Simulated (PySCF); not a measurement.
# CdH radical: EPR parameters

Aim: compute the EPR parameters of CdH radical (`[CdH]`).

Programs: PySCF 2.14.0, with routines of our own; each step states its level. All values are computed. Atoms count from 0.

**What was measured.**

From Aldegunde, Hutson, Hyperfine structure of 2Sigma molecules containing alkaline-earth atoms, arXiv:1711.09467, for the gas: a(iso) of 111Cd -3766.3 MHz.

How close the calculation comes is told below.

### Step 1. The starting structure

2 atoms, charge 0, multiplicity 2; geometry from: GFN2-xTB.

### Step 2. Relaxing the molecule at PBE0-D3(BJ)/def2-SVP

What the job is given:

```
{"job": {"xc": "PBE0", "basis": "def2-SVP", "d3": "d3bj", "grid": 1, "maxiter": 30, "shake": 0.01, "kind": "geom"}, "charge": 0, "multiplicity": 2}
Cd     1.037330    -0.029640     0.002770
H     -1.019840     0.000830    -0.014900
```

Started as:

```sh
$ OMP_NUM_THREADS=1 python heavy_run.py task.json out
```

This one command runs all jobs of the session in turn.

Standard output:

```text
step   0  E = -168.25697151  max force = 0.018874
step   1  E = -168.26275493  max force = 0.009400
step   2  E = -168.26350558  max force = 0.002123
step   3  E = -168.26353297  max force = 0.000441
step   4  E = -168.26353433  max force = 0.000013
optimisation converged
```

It took 8.1 s on 1 thread of Arm Neoverse N1, shared host; peak memory 0.24 GiB.

Relaxation path:

```
step  energy from step 0 (eV)  largest force component (eV/Å)
   0                   0.0000                          0.9705
   1                  -0.1574                          0.4834
   2                  -0.1778                          0.1092
   3                  -0.1785                          0.0227
   4                  -0.1786                          0.0007
```

The bond:

```
  bond  before (Å)  after (Å)  change (Å)
Cd0–H1       2.057      1.777      -0.280
```

The next job starts from the end point, and lists it.

| at the end point | value |
| --- | --- |
| point group (found at 0.08 Å tolerance) | Cinfv |
| rotational constants (GHz, main isotopes) | 160.1, 160.1 |
| dipole moment (D) | 0.72 |
| ⟨S²⟩ | 0.758 |

### Step 3. EPR parameters: PBE0/pcH-2 Cd:dyall-v3z (triple-zeta basis), spin–orbit

What the job is given:

```
{"job": {"kind": "hepr", "xc": "PBE0", "basis": {"default": "pcH-2", "Cd": "dyall-v3z"}, "rel": "so"}, "charge": 0, "multiplicity": 2}
Cd     0.897439    -0.007344    -0.004485
H     -0.879933    -0.021474    -0.007677
```

With the program's defaults for keys left out, this is: PBE0/pcH-2 Cd:dyall-v3z EPR parameters from three collinear SCF solutions, X2C with spin-orbit coupling, screened-nuclear two-electron part, Gaussian nuclei, gas phase.

Standard output:

```text
spin-free SCF
start: lowest of 5 solutions in x2c-SVPall, at 0.0000 0.0000 0.0000 0.0000 0.0000 Eh above it
final grid: 19776 points
cycle   1  E = -5594.2350525417  dE = -6.059e-01  |g| = 2.433e+00  |ddm| = 1.456e+00
cycle   2  E = -5594.2351893816  dE = -1.368e-04  |g| = 2.579e-02  |ddm| = 3.869e-02
cycle   3  E = -5594.2351936754  dE = -4.294e-06  |g| = 1.117e-02  |ddm| = 1.363e-02
cycle   4  E = -5594.2352074710  dE = -1.380e-05  |g| = 9.716e-03  |ddm| = 8.906e-03
cycle   5  E = -5594.2352201496  dE = -1.268e-05  |g| = 1.379e-04  |ddm| = 3.222e-03
cycle   6  E = -5594.2352201664  dE = -1.673e-08  |g| = 3.655e-05  |ddm| = 2.892e-04
cycle   7  E = -5594.2352201700  dE = -3.610e-09  |g| = 2.094e-05  |ddm| = 1.292e-04
converged SCF energy = -5594.2352201700
two-component SCF, magnetisation along principal axis 1
cycle   1  E = -5593.7332426334  dE = -5.594e+03  |FDS-SDF| = 8.640e+01
cycle   2  E = -5594.8744222045  dE = -1.141e+00  |FDS-SDF| = 2.834e-01
cycle   3  E = -5594.8748075115  dE = -3.853e-04  |FDS-SDF| = 9.290e-03
cycle   4  E = -5594.8748124004  dE = -4.889e-06  |FDS-SDF| = 5.848e-03
cycle   5  E = -5594.8748141229  dE = -1.723e-06  |FDS-SDF| = 1.720e-03
cycle   6  E = -5594.8748145567  dE = -4.338e-07  |FDS-SDF| = 3.746e-04
cycle   7  E = -5594.8748146357  dE = -7.901e-08  |FDS-SDF| = 7.784e-05
cycle   8  E = -5594.8748146476  dE = -1.193e-08  |FDS-SDF| = 2.020e-05
converged, E = -5594.8748146476
two-component SCF, magnetisation along principal axis 2
cycle   1  E = -5593.7332426333  dE = -5.594e+03  |FDS-SDF| = 8.640e+01
cycle   2  E = -5594.8744224846  dE = -1.141e+00  |FDS-SDF| = 2.834e-01
cycle   3  E = -5594.8748079487  dE = -3.855e-04  |FDS-SDF| = 9.289e-03
cycle   4  E = -5594.8748128853  dE = -4.937e-06  |FDS-SDF| = 5.850e-03
cycle   5  E = -5594.8748146177  dE = -1.732e-06  |FDS-SDF| = 1.719e-03
cycle   6  E = -5594.8748150566  dE = -4.389e-07  |FDS-SDF| = 3.732e-04
cycle   7  E = -5594.8748151376  dE = -8.102e-08  |FDS-SDF| = 7.815e-05
cycle   8  E = -5594.8748151503  dE = -1.263e-08  |FDS-SDF| = 2.059e-05
converged, E = -5594.8748151503
two-component SCF, magnetisation along principal axis 3
cycle   1  E = -5593.7332426335  dE = -5.594e+03  |FDS-SDF| = 8.640e+01
cycle   2  E = -5594.8744224848  dE = -1.141e+00  |FDS-SDF| = 2.834e-01
cycle   3  E = -5594.8748079490  dE = -3.855e-04  |FDS-SDF| = 9.289e-03
cycle   4  E = -5594.8748128855  dE = -4.937e-06  |FDS-SDF| = 5.850e-03
cycle   5  E = -5594.8748146179  dE = -1.732e-06  |FDS-SDF| = 1.719e-03
cycle   6  E = -5594.8748150569  dE = -4.389e-07  |FDS-SDF| = 3.732e-04
cycle   7  E = -5594.8748151379  dE = -8.101e-08  |FDS-SDF| = 7.815e-05
cycle   8  E = -5594.8748151504  dE = -1.257e-08  |FDS-SDF| = 2.059e-05
converged, E = -5594.8748151504

g tensor 1.94568 1.94568 2.00097   isotropic 1.96411

Hyperfine (MHz)
atom isotope      a_iso        A1        A2        A3
  0  111Cd    -3677.84   -3979.45   -3527.04   -3527.04
  1     1H      516.06     514.01     517.09     517.09

Field gradients (au) and densities at the nuclei (bohr^-3)
atom        Vxx        Vyy        Vzz        centre      nuclear mean
  0 Cd     1.6928     1.6928    -3.3856     159285.586     154120.998
  1 H     -0.0310    -0.0310     0.0620          0.369          0.369
without picture change
  0 Cd                          -3.7508                    329393.533
```

Wall time 81 s (1 thread of Arm Neoverse N1, shared host); peak memory 0.73 GiB.

In short:

| quantity | value |
| --- | --- |
| g(iso) | 1.9641 |

Mulliken spin populations:

```csv
atom,value (e)
Cd0,0.64
H1,0.36
```

### Step 4. Summary of results

```
                                                                quantity                               value
                                                             point group                               Cinfv
                                    rotational constants (main isotopes)                  160.13, 160.13 GHz
g(iso) (step 3, PBE0/pcH-2 Cd:dyall-v3z (triple-zeta basis), spin–orbit)                              1.9641
a(iso) (step 3, PBE0/pcH-2 Cd:dyall-v3z (triple-zeta basis), spin–orbit)  111Cd Cd0 -3677.8, 1H H1 516.1 MHz
```

What this shows: Relaxing lowered the energy by 0.179 eV in 4 steps; the close pair that moved most is Cd0–H1, from 2.057 to 1.777 Å.

Measured a(iso) of 111Cd: -3766 MHz (gas; Aldegunde, Hutson, Hyperfine structure of 2Sigma molecules containing alkaline-earth atoms, arXiv:1711.09467); step 3, PBE0/pcH-2 Cd:dyall-v3z (triple-zeta basis), spin–orbit gives -3678 MHz.
